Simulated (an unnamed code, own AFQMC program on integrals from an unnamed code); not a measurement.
**VCO+ (singlet): quantum Monte Carlo beside coupled cluster at distance V1–C2 = 6.486 Å, def2-SVP**

How near does AFQMC come to the top of the ladder for VCO+ (singlet)?

Program: unnamed code, Gaussian basis, and an in-house AFQMC program on its integrals; all values are calculated. Level of theory: def2-SVP, frozen cores. These are calculated values, not measurements.

Plan: CCSD(T) on RHF; PBE (unrestricted); PBE0 (unrestricted); B3LYP (unrestricted); B2PLYP (unrestricted); Phaseless AFQMC, CISD trial on RHF; Phaseless AFQMC, single-determinant trial on RHF; UHF; CCSD(T) on UHF; CCSDT(Q) on UHF; Phaseless AFQMC, single-determinant trial on UHF.

11 further runs of the same task are left out: 2 for a known fault of the program, 9 that didn't finish. Runs told in other sessions of the task aren't counted.

## 1. The geometry

The geometry derives from a PBE0/def2-TZVP stationary point (not a proven minimum). One bond is set to the value named and the two fragments are kept rigid.

3 atoms, charge 1, spin multiplicity 1.

Atoms are counted from 1 here; the program's logs count them from 0.

Bond lengths: C2–O3 1.132 Å.

## 2. CCSD(T) on RHF

Contents of in.yaml:

```yaml
crystal:
  periodic: [false, false, false]
  atoms:
    - {symbol: V, position_ang: [0.000000, 0.000000, 4.701267]}
    - {symbol: C, position_ang: [0.000000, 0.000000, -1.784733]}
    - {symbol: O, position_ang: [0.000000, 0.000000, -2.916533]}
basis:
  gaussian: {orbitals: def2-SVP}
total_charge: 1
magnetization: {spin_polarized: false}
correlation: {method: ccsd_t, electrons: outside_noble_gas, hamiltonian_folder: ham}
```

Command:

```
$ dft run in.yaml --threads 1 --pin off --events-out ev --progress --plain --max-ram 24576MiB --backend cuda --devices 0, --max-vram 18GiB
```

Log (excerpt; [...] marks lines left out):

```text
Functional definition: HF
  name "HF"
  cite "Fock, Z. Phys. 61, 126 (1930) doi:10.1007/BF01340294"
  parent pbe
[...]
624 factors; integrals over basis functions are off by at most 1.0e-3 eV
[...]
mean field -28709.26957869 eV, -1055.0461971751 hartree, gradient 2.0e-10 eV, S^2 0.000000; 17 other end points of the search recorded, 0 dependent functions left out; unrestricted orbitals would lower it
[...]
determinant -28709.26957869 eV, -1055.0461971751 hartree, with singles and doubles -28718.85826775 eV, -1055.3985749985 hartree
determinant -28709.26951455 eV, -1055.0461948178 hartree, with singles and doubles -28718.85820146 eV, -1055.3985725625 hartree
determinant -28709.26932186 eV, -1055.0461877366 hartree, with singles and doubles -28718.85800089 eV, -1055.3985651915 hartree
determinant -28708.25434058 eV, -1055.0088878624 hartree, with singles and doubles -28718.35392520 eV, -1055.3800407517 hartree
determinant -28708.25239859 eV, -1055.0088164957 hartree, with singles and doubles -28718.35163993 eV, -1055.3799567696 hartree
determinant -28709.26957869 eV, -1055.0461971751 hartree, with singles and doubles -28718.86801843 eV, -1055.3989333296 hartree
determinant -28709.26951455 eV, -1055.0461948178 hartree, with singles and doubles -28718.86796808 eV, -1055.3989314792 hartree
determinant -28709.26932186 eV, -1055.0461877366 hartree, with singles and doubles -28718.86782355 eV, -1055.3989261677 hartree
determinant -28708.25434058 eV, -1055.0088878624 hartree, with singles and doubles -28718.55195595 eV, -1055.3873182474 hartree
determinant -28708.25239859 eV, -1055.0088164957 hartree, with singles and doubles -28718.55071655 eV, -1055.3872727005 hartree
[...]
unrestricted determinant -28711.27252672 eV, -1055.1198041576 hartree, S^2 2.0036
11 core orbitals not correlated: weight in the atoms' cores, before any rotation towards them, 1.000 or more for the frozen orbitals, at most 0.000 for the correlated occupied ones
reference -28709.26957869 eV, -1055.0461971751 hartree; 7, 7 occupied and 41, 41 virtual orbitals, 624 factors
second order -9.03363768 eV of doubles, -0.00000000 eV of singles
cycle   1  -9.59843554 eV  change    4.2e-6 eV  update   4.8e-6
perturbative correction -0.34984663 eV, -0.0128566264 hartree
Total energy: -28719.21786086 eV, -1055.4117898016 hartree
```

Wall time 18 s (1 × NVIDIA H100 80GB HBM3 with 1 thread of AMD EPYC 7R13 (Zen 3), shared host); peak host memory 1.6 GiB.

From the report: correlation -9.9483 eV; T1 0.017; largest double amplitude 0.09.

This run also writes the integrals to the folder ham.

## 3. PBE (unrestricted)

Changes to in.yaml since step 2:

```diff
@@ -9,3 +9,4 @@
 total_charge: 1
-magnetization: {spin_polarized: false}
-correlation: {method: ccsd_t, electrons: outside_noble_gas, hamiltonian_folder: ham}
+magnetization: {spin_polarized: true, initial_magnetization: 0}
+hamiltonian: {xc: {name: PBE}}
+output: {orbitals: {seedname: orbitals}}
```

Command:

```
$ dft run in.yaml --threads 1 --pin off --events-out ev --progress --plain --max-ram 8192MiB --backend cpu
```

Log (excerpt; [...] marks lines left out):

```text
Functional definition: PBE
  name "PBE"
  cite "Perdew, Burke & Ernzerhof, Phys. Rev. Lett. 77, 3865 (1996) doi:10.1103/PhysRevLett.77.3865"
  parent pbe
[...]
683 factors; their error is unknown
[...]
mean field -28744.32517056 eV, -1056.3344664146 hartree, gradient 5.1e-6 eV, S^2 1.983401; 6 other end points of the search recorded, 0 dependent functions left out
reference -28744.32521100 eV, -1056.3344679008 hartree; 18, 18 occupied and 41, 41 virtual orbitals, 683 factors
Total energy: -28744.32521100 eV, -1056.3344679008 hartree
```

It took 80 s on 1 thread of AMD EPYC 7R13 (Zen 3), shared host; peak memory 1.6 GiB.

From the report: ⟨S²⟩ of the determinant 1.983 (pure singlet: 0.00). The determinant of PBE (⟨S²⟩ 1.98) is far from a pure spin state, so its energy mixes those of several spin states; that is harmless only where they are near-degenerate.

## 4. PBE0 (unrestricted)

Changes to in.yaml since step 3:

```diff
@@ -10,3 +10,3 @@
 magnetization: {spin_polarized: true, initial_magnetization: 0}
-hamiltonian: {xc: {name: PBE}}
+hamiltonian: {xc: {name: PBE0}}
 output: {orbitals: {seedname: orbitals}}
```

Same command.

Log (excerpt; [...] marks lines left out):

```text
Functional definition: PBE0
  name "PBE0"
  cite "Adamo & Barone, J. Chem. Phys. 110, 6158 (1999) doi:10.1063/1.478522"
  cite "Perdew, Burke & Ernzerhof, Phys. Rev. Lett. 77, 3865 (1996) doi:10.1103/PhysRevLett.77.3865"
  parent pbe
[...]
624 factors; integrals over basis functions are off by at most 1.0e-3 eV
[...]
mean field -28745.21684895 eV, -1056.3672349911 hartree, gradient 7.6e-6 eV, S^2 1.966530; 18 other end points of the search recorded, 0 dependent functions left out
reference -28745.21687873 eV, -1056.3672360854 hartree; 18, 18 occupied and 41, 41 virtual orbitals, 624 factors
Total energy: -28745.21687873 eV, -1056.3672360854 hartree
```

It took 1.7 min on 1 thread of AMD EPYC 7R13 (Zen 3), shared host; peak memory 1.6 GiB.

From the report: ⟨S²⟩ of the determinant 1.967 (pure singlet: 0.00). The determinant of PBE0 (⟨S²⟩ 1.97) is far from a pure spin state, so its energy mixes those of several spin states; that is harmless only where they are near-degenerate.

## 5. B3LYP (unrestricted)

Changes to in.yaml since step 4:

```diff
@@ -10,3 +10,2 @@
 magnetization: {spin_polarized: true, initial_magnetization: 0}
-hamiltonian: {xc: {name: PBE0}}
-output: {orbitals: {seedname: orbitals}}
+hamiltonian: {xc: {name: B3LYP}}
```

The command is unchanged.

Log (excerpt; [...] marks lines left out):

```text
Functional definition: B3LYP
  name "B3LYP"
  cite "Stephens, Devlin, Chabalowski & Frisch, J. Phys. Chem. 98, 11623 (1994) doi:10.1021/j100096a001"
  cite "Becke, Phys. Rev. A 38, 3098 (1988) doi:10.1103/PhysRevA.38.3098"
  cite "Lee, Yang & Parr, Phys. Rev. B 37, 785 (1988) doi:10.1103/PhysRevB.37.785"
  cite "Vosko, Wilk & Nusair, Can. J. Phys. 58, 1200 (1980) doi:10.1139/p80-159"
[...]
624 factors; integrals over basis functions are off by at most 1.0e-3 eV
[...]
mean field -28754.85737270 eV, -1056.7215177043 hartree, gradient 4.4e-6 eV, S^2 1.964446; 23 other end points of the search recorded, 0 dependent functions left out
reference -28754.85761525 eV, -1056.7215266180 hartree; 18, 18 occupied and 41, 41 virtual orbitals, 624 factors
Total energy: -28754.85761525 eV, -1056.7215266180 hartree
```

Wall time 2.4 min (1 thread of AMD EPYC 7R13 (Zen 3), shared host); peak memory 1.6 GiB.

From the report: ⟨S²⟩ of the determinant 1.964 (pure singlet: 0.00). The determinant of B3LYP (⟨S²⟩ 1.96) is far from a pure spin state, so its energy mixes those of several spin states; that is harmless only where they are near-degenerate.

## 6. B2PLYP (unrestricted)

Changes to in.yaml since step 5:

```diff
@@ -10,2 +10,3 @@
 magnetization: {spin_polarized: true, initial_magnetization: 0}
-hamiltonian: {xc: {name: B3LYP}}
+hamiltonian: {xc: {name: B2PLYP}}
+correlation: {electrons: outside_noble_gas}
```

Same command.

Log (excerpt; [...] marks lines left out):

```text
Functional definition: B2PLYP
  name "B2PLYP"
  cite "Grimme, J. Chem. Phys. 124, 034108 (2006) doi:10.1063/1.2148954"
  cite "Becke, Phys. Rev. A 38, 3098 (1988) doi:10.1103/PhysRevA.38.3098"
  cite "Lee, Yang & Parr, Phys. Rev. B 37, 785 (1988) doi:10.1103/PhysRevB.37.785"
[...]
624 factors; integrals over basis functions are off by at most 1.0e-3 eV
[...]
mean field -28741.64610133 eV, -1056.2360124364 hartree, gradient 1.8e-10 eV, S^2 1.928880; 28 other end points of the search recorded, 0 dependent functions left out
11 core orbitals not correlated: weight in the atoms' cores, before any rotation towards them, 1.000 or more for the frozen orbitals, at most 0.000 for the correlated occupied ones
reference -28741.64623575 eV, -1056.2360173762 hartree; 7, 7 occupied and 41, 41 virtual orbitals, 624 factors
second order -11.04539937 eV of doubles, -0.00000000 eV of singles
Total energy: -28744.62849358 eV, -1056.3456133299 hartree
```

Run time: 3.3 min. Hardware: 1 thread of AMD EPYC 7R13 (Zen 3), shared host; peak memory 1.6 GiB.

From the report: ⟨S²⟩ of the determinant 1.929 (pure singlet: 0.00). The determinant of B2PLYP (⟨S²⟩ 1.93) is far from a pure spin state, so its energy mixes those of several spin states; that is harmless only where they are near-degenerate.

## 7. Phaseless AFQMC, CISD trial on RHF

It reads the integrals that the CCSD(T) run on this determinant wrote.

Command:

```
$ afqmc ham --method phaseless --trial cisd --walkers 4000 --populations 20 --least-time 60 --time-step 0.005 --steps-per-block 50 --equilibration-blocks 40 --max-blocks 4000 --target-error 0.00045 --factor-cut 1e-05 --seed 3721 --release-times 0.24,0.6,1.2,1.8,2.6 --release-step 0.04 --release-every 3 --taylor-order 6
```

Log:

```text
orbitals 48  electrons 7 7  factors 365 of 624
reference energy -1055.04619718 Eh
CCSD correlation -0.35273612 Eh in 20 cycles, weight of the determinant in the CISD state 0.8465
energy of the start -1055.398940 Eh
 block  time / (1/Eh)  mean weight  energy / Eh
     1     0.250  0.9999  -1055.394596
     2     0.500  0.9994  -1055.400247
     3     0.750  1.0004  -1055.403967
     4     1.000  0.9999  -1055.407284
     5     1.250  0.9996  -1055.409579
     6     1.500  0.9998  -1055.409209
     7     1.750  0.9997  -1055.409925
     8     2.000  1.0003  -1055.411673
     9     2.250  0.9995  -1055.410478
    10     2.500  0.9997  -1055.409964
    13     3.250  1.0004  -1055.411409
    16     4.000  1.0000  -1055.412309
    19     4.750  0.9995  -1055.413141
    22     5.500  0.9999  -1055.414596
    25     6.250  1.0000  -1055.414977
    28     7.000  0.9997  -1055.414310
    31     7.750  0.9998  -1055.411120
    34     8.500  0.9996  -1055.414915
    37     9.250  0.9995  -1055.416484
    40    10.000  1.0001  -1055.413822
    43    10.750  0.9998  -1055.413155
    46    11.500  0.9999  -1055.416760
    49    12.250  1.0000  -1055.413822
    52    13.000  0.9997  -1055.415285
    55    13.750  0.9995  -1055.415682
    58    14.500  1.0005  -1055.412235
    61    15.250  1.0006  -1055.412977
    64    16.000  1.0003  -1055.414764
    67    16.750  0.9998  -1055.415314
    70    17.500  0.9999  -1055.413903
    73    18.250  0.9999  -1055.416491
    76    19.000  1.0002  -1055.418361
    79    19.750  1.0002  -1055.416120
    82    20.500  0.9998  -1055.415754
    85    21.250  1.0001  -1055.419967
    88    22.000  0.9997  -1055.420075
    91    22.750  1.0004  -1055.415470
    94    23.500  1.0000  -1055.418171
    97    24.250  0.9998  -1055.417360
   100    25.000  0.9994  -1055.417531
   103    25.750  0.9995  -1055.417932
   106    26.500  0.9990  -1055.421179
   109    27.250  0.9996  -1055.415818
   112    28.000  0.9999  -1055.421563
   115    28.750  0.9990  -1055.418122
   118    29.500  0.9997  -1055.421005
error from the spread of 20 populations
released: time / (1/Eh)  energy / Eh  error  mean overlap
  0.24  -1055.417071  0.000423  1.0000
  0.60  -1055.417960  0.000547  0.9955
  1.20  -1055.416988  0.000636  0.9947
  1.80  -1055.418564  0.000657  0.9945
  2.60  -1055.416012  0.001474  1.0101
energy -1055.416945 +/- 0.000387 Eh
```

Energy -28719.3582 ± 0.0105 eV. The run doesn't count as converged. Caveats: constraint bias not in the error; halves of the run differ.

## 8. Phaseless AFQMC, single-determinant trial on RHF

It reads the integrals that the CCSD(T) run on this determinant wrote.

Command:

```
$ afqmc ham --method phaseless --trial hf --walkers 4000 --populations 20 --least-time 40 --time-step 0.005 --steps-per-block 20 --equilibration-blocks 160 --max-blocks 4000 --target-error 0.00225 --factor-cut 1e-05 --seed 350 --taylor-order 6
```

Log:

```text
orbitals 48  electrons 7 7  factors 365 of 624
reference energy -1055.04619718 Eh
CCSD correlation -0.35273612 Eh in 20 cycles, weight of the determinant in the CISD state 0.8465
energy of the start -1055.046197 Eh
 block  time / (1/Eh)  mean weight  energy / Eh
     1     0.100  1.0018  -1055.149055
     2     0.200  1.0029  -1055.218957
     3     0.300  1.0026  -1055.264245
     4     0.400  1.0021  -1055.294233
     5     0.500  1.0022  -1055.319206
     6     0.600  1.0018  -1055.336295
     7     0.700  1.0018  -1055.345742
     8     0.800  1.0010  -1055.362297
     9     0.900  1.0006  -1055.369491
    10     1.000  1.0004  -1055.377147
    13     1.300  1.0003  -1055.383868
    19     1.900  1.0005  -1055.394067
    25     2.500  1.0004  -1055.408313
    31     3.100  1.0004  -1055.416440
    37     3.700  0.9999  -1055.408137
    43     4.300  0.9999  -1055.415797
    49     4.900  0.9987  -1055.412895
    55     5.500  0.9998  -1055.425817
    61     6.100  0.9998  -1055.420061
    67     6.700  0.9996  -1055.419950
    73     7.300  1.0000  -1055.421370
    79     7.900  1.0002  -1055.418722
    85     8.500  1.0003  -1055.411738
    91     9.100  0.9998  -1055.417492
    97     9.700  1.0005  -1055.428958
   103    10.300  0.9993  -1055.420283
   109    10.900  1.0000  -1055.437339
   115    11.500  1.0000  -1055.428326
   121    12.100  0.9999  -1055.415476
   127    12.700  1.0005  -1055.416420
   133    13.300  0.9992  -1055.416030
   139    13.900  1.0002  -1055.430704
   145    14.500  1.0001  -1055.441464
   151    15.100  1.0006  -1055.431781
   157    15.700  0.9998  -1055.429397
   163    16.300  1.0000  -1055.437073
   169    16.900  0.9991  -1055.438013
   175    17.500  1.0000  -1055.417891
   181    18.100  1.0004  -1055.438839
   187    18.700  1.0000  -1055.437985
   193    19.300  1.0003  -1055.441436
   199    19.900  1.0001  -1055.431490
   205    20.500  1.0003  -1055.429449
   211    21.100  1.0002  -1055.438389
   217    21.700  1.0003  -1055.434766
   223    22.300  1.0002  -1055.430559
   229    22.900  1.0008  -1055.442135
   235    23.500  0.9999  -1055.435278
   241    24.100  1.0001  -1055.435713
   247    24.700  1.0000  -1055.424709
   253    25.300  1.0004  -1055.432722
   259    25.900  1.0003  -1055.436926
error from the spread of 20 populations
energy -1055.433387 +/- 0.002213 Eh
```

Energy -28719.8055 ± 0.0602 eV. Caveats: constraint bias not in the error.

## 9. UHF

Changes to in.yaml since step 6:

```diff
@@ -10,3 +10,3 @@
 magnetization: {spin_polarized: true, initial_magnetization: 0}
-hamiltonian: {xc: {name: B2PLYP}}
-correlation: {electrons: outside_noble_gas}
+hamiltonian: {xc: hf}
+output: {orbitals: {seedname: orbitals}}
```

Command:

```
$ dft run in.yaml --threads 1 --pin off --events-out ev --progress --plain --max-ram 24576MiB --backend cuda --devices 0, --max-vram 18GiB
```

Log (excerpt; [...] marks lines left out):

```text
Functional definition: HF
  name "HF"
  cite "Fock, Z. Phys. 61, 126 (1930) doi:10.1007/BF01340294"
  parent pbe
[...]
624 factors; integrals over basis functions are off by at most 1.0e-3 eV
[...]
mean field -28711.27278045 eV, -1055.1198134820 hartree, gradient 3.0e-6 eV, S^2 2.003644; 14 other end points of the search recorded, 0 dependent functions left out
reference -28711.27278045 eV, -1055.1198134820 hartree; 18, 18 occupied and 41, 41 virtual orbitals, 624 factors
Total energy: -28711.27278045 eV, -1055.1198134820 hartree
```

Run time: 7.5 s. Hardware: 1 × NVIDIA H100 80GB HBM3 with 1 thread of AMD EPYC 7R13 (Zen 3), shared host; peak host memory 1.6 GiB.

From the report: ⟨S²⟩ of the determinant 2.004 (pure singlet: 0.00). The determinant of HF (⟨S²⟩ 2.00) is far from a pure spin state, so its energy mixes those of several spin states; that is harmless only where they are near-degenerate.

## 10. CCSD(T) on UHF

Changes to in.yaml since step 9:

```diff
@@ -10,3 +10,2 @@
 magnetization: {spin_polarized: true, initial_magnetization: 0}
-hamiltonian: {xc: hf}
-output: {orbitals: {seedname: orbitals}}
+correlation: {method: ccsd_t, electrons: outside_noble_gas, hamiltonian_folder: ham}
```

Same command.

Log (excerpt; [...] marks lines left out):

```text
Functional definition: HF
  name "HF"
  cite "Fock, Z. Phys. 61, 126 (1930) doi:10.1007/BF01340294"
  parent pbe
[...]
624 factors; integrals over basis functions are off by at most 1.0e-3 eV
[...]
mean field -28711.27278045 eV, -1055.1198134820 hartree, gradient 9.1e-10 eV, S^2 2.003644; 104 other end points of the search recorded, 0 dependent functions left out
determinant -28711.27278045 eV, -1055.1198134820 hartree, with singles and doubles -28720.25315994 eV, -1055.4498363409 hartree
determinant -28711.27270437 eV, -1055.1198106860 hartree, with singles and doubles -28720.25306389 eV, -1055.4498328114 hartree
determinant -28711.27264514 eV, -1055.1198085094 hartree, with singles and doubles -28720.25300337 eV, -1055.4498305870 hartree
determinant -28711.27260650 eV, -1055.1198070895 hartree, with singles and doubles -28720.25296371 eV, -1055.4498291295 hartree
determinant -28711.27238015 eV, -1055.1197987711 hartree, with singles and doubles -28720.25269865 eV, -1055.4498193890 hartree
[...]
determinant -28709.26939854 eV, -1055.0461905545 hartree, with singles and doubles -28718.86788867 eV, -1055.3989285606 hartree
determinant -28708.25434057 eV, -1055.0088878624 hartree, with singles and doubles -28718.55198050 eV, -1055.3873191495 hartree
WARN: determinant -28711.27270437 eV, -1055.1198106860 hartree, no triples
WARN: determinant -28711.27278045 eV, -1055.1198134820 hartree, no triples
11 core orbitals not correlated: weight in the atoms' cores, before any rotation towards them, 0.999 or more for the frozen orbitals, at most 0.000 for the correlated occupied ones
reference -28711.27278045 eV, -1055.1198134820 hartree; 7, 7 occupied and 41, 41 virtual orbitals, 624 factors
second order -8.39522690 eV of doubles, -0.00000000 eV of singles
cycle   1  -8.31586895 eV  change    7.9e-2 eV  update   1.0e-1
[...]
cycle   5  -10.29778464 eV  change   -1.4e-6 eV  update   4.7e-7
perturbative correction -1.34729505 eV, -0.0495121799 hartree
WARN: the results are in doubt because among natural orbitals the method converges to other amplitudes
Total energy: -28722.91786014 eV, -1055.5477622672 hartree
In doubt: among natural orbitals the method converges to other amplitudes
```

It took 91 s on 1 × NVIDIA H100 80GB HBM3 with 1 thread of AMD EPYC 7R13 (Zen 3), shared host; peak host memory 1.6 GiB.

From the report: ⟨S²⟩ of the determinant 2.004 (pure singlet: 0.00); correlation -11.6451 eV; T1 0.032; largest double amplitude 1.07. The determinant of CCSD(T) (⟨S²⟩ 2.00) is far from a pure spin state, so its energy mixes those of several spin states; high orders of coupled cluster remove much of that, low ones don't. Mind the lines of doubt at the end of the log.

This run also writes the integrals to the folder ham.

(Continued in part 2 of 2.)
